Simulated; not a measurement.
# HfNiS4: what a guessed cell relaxes into

Aim: relax a trial structure of HfNiS4 and see where it ends.

Program: an electronic-structure code. Level of theory: DFT PBE, scalar-relativistic, plane waves, PAW. These are calculated values, not measurements.

1 further run of the same task is left out (it didn't finish).

## 1. Starting point

Symmetry: P-6m2, No. 187, hexagonal system. The conventional cell has a = 5.767 Å, b = 5.767 Å, c = 4.219 Å, α = 90.00°, β = 90.00°, γ = 120.00°. Hf (site symmetry -6m2) has 15 S at 3.33 to 3.57 Å and 3 Ni at 3.33 Å as nearest neighbours. Around Ni (site symmetry -6m2) lie 6 S at 2.69 Å. S (site symmetry -6m2) has 6 S at 2.69 Å and 3 Hf at 3.33 Å and 3 Ni at 3.33 Å as nearest neighbours. 

Coordinates:

```cif
data_structure
_symmetry_space_group_name_H-M 'P-6m2'
_symmetry_Int_Tables_number 187
_cell_length_a 5.7675
_cell_length_b 5.7675
_cell_length_c 4.2186
_cell_angle_alpha 90.000
_cell_angle_beta 90.000
_cell_angle_gamma 120.000
_cell_volume 121.53
loop_
_atom_site_label
_atom_site_type_symbol
_atom_site_symmetry_multiplicity
_atom_site_Wyckoff_symbol
_atom_site_fract_x
_atom_site_fract_y
_atom_site_fract_z
_atom_site_occupancy
Hf1 Hf 1 a 0.00000 0.00000 0.00000 1
Ni1 Ni 1 c 0.33333 0.66667 0.00000 1
S1 S 1 e 0.66667 0.33333 0.00000 1
S2 S 3 k 0.00015 0.50007 0.50000 1
```

The cell is invented: species swapped into a database cell of GdCo4Si (P-6m2, No. 187), with Hf on the Gd sites, S on the Co sites and Ni on the Si sites. The dimensions are guesses.

## 2. The guess as it stands, on a coarse mesh

input.yaml

```yaml
crystal:
  lattice:
    - [5.76749243, 0.0, 0.0]
    - [-2.88374621, 4.99479496, 0.0]
    - [0.0, 0.0, 4.21855553]
  atoms:
    - { symbol: Hf, position: [0.33333333, 0.66666667, 0.0] }
    - { symbol: Ni, position: [0.66666667, 0.33333333, 0.0], spin: 2.0 }
    - { symbol: S, position: [0.0, 0.0, 0.0] }
    - { symbol: S, position: [0.33347933, 0.16673967, 0.5] }
    - { symbol: S, position: [0.83326033, 0.16673967, 0.5] }
    - { symbol: S, position: [0.83326033, 0.66652067, 0.5] }
basis:
  ecutwfc: 420
kpoints:
  mp_grid: { grid: [3, 3, 4] }
hamiltonian:
  xc: pbe
scf:
  occupations: { method: gaussian, width: 0.1 }
  lower_state_search: "off"
output:
  forces: true
  stress: true
  eigenvalues: true
  populations: true
magnetization:
  spin_polarized: true
```

The run is started by

```
> dft run input.yaml --threads 1 --pin off --max-ram 2560MiB --backend cpu --events-out ev --progress --plain --runs-dir out
```

Log, shortened:

```text
Warning: RAYON_NUM_THREADS=1 ignored (pool sized by the plan → 1); use --threads N
[...]
Pseudopotentials: kind: paw
Pseudopotential: Hf, paw, valence charge 26, recommended cutoff 420 eV (normal), Hf.paw
Pseudopotential: Ni, paw, valence charge 18, recommended cutoff 420 eV (normal), Ni.paw
Pseudopotential: S, paw, valence charge 6, recommended cutoff 420 eV (normal), S.paw
Functional definition: PBE
[...]
Crystal: 6 atoms, lattice volume = 121.526 Å³
Basis set: ecut = 420 eV, 2379 PW (Γ), exchange–correlation on 80×80×60 points (8 copies of the dense FFT grid, shifted against one another)
Bands: 42, of which v1, the nominal top of the filled ones, is band 34 counted from 1 (33 counted from 0)
Symmetry: 12 space group operations
[...]
  atom   3  S     -0.00000000     0.00000000     0.00000000
  atom   4  S      0.97164510     0.56097956     0.00000000
  atom   5  S     -0.97164510     0.56097956     0.00000000
  atom   6  S     -0.00000000    -1.12195912     0.00000000
[...]
--- Stress (GPa, compression-positive) ---
      -12.046131      -0.000000       0.000000
       -0.000000     -12.046131       0.000000
        0.000000       0.000000     -17.172754
  P = ⅓ Tr σ = -13.7550 GPa (-137.550 kbar)
--- Band table (eV; the first three rows and the last of 18) ---
[...]
--- Löwdin populations: 6 sites ---
  site symbol       q [e]    m [muB]
     0     Hf     25.2920     0.4823
     1     Ni     17.4887     0.0034
     2      S      6.1173    -0.0144
     3      S      6.1821     0.0032
     4      S      6.1821     0.0032
     5      S      6.1821     0.0032
  spilling = 0.008172 (of n_electrons = 68.000000)
```

Wall time 30 s (1 thread of Arm Neoverse V1, shared host); peak memory 0.4 GiB.

Site by site:

```
atom  moment in the atom's sphere (μB)  Löwdin electrons
 Hf1                              0.31             25.29
 Ni2                              0.01             17.49
  S3                             -0.01              6.12
  S4                              0.01              6.18
  S5                              0.01              6.18
  S6                              0.01              6.18
```

The Löwdin counts miss 0.56 of the 68 electrons, which the atomic orbitals do not span, so they are no charges.

The probe gives pressure -13.8 GPa, largest force 1.12 eV/Å, gap on this mesh none (metal). A cheap, loose relaxation comes first.

(Continued in part 2 of 3.)
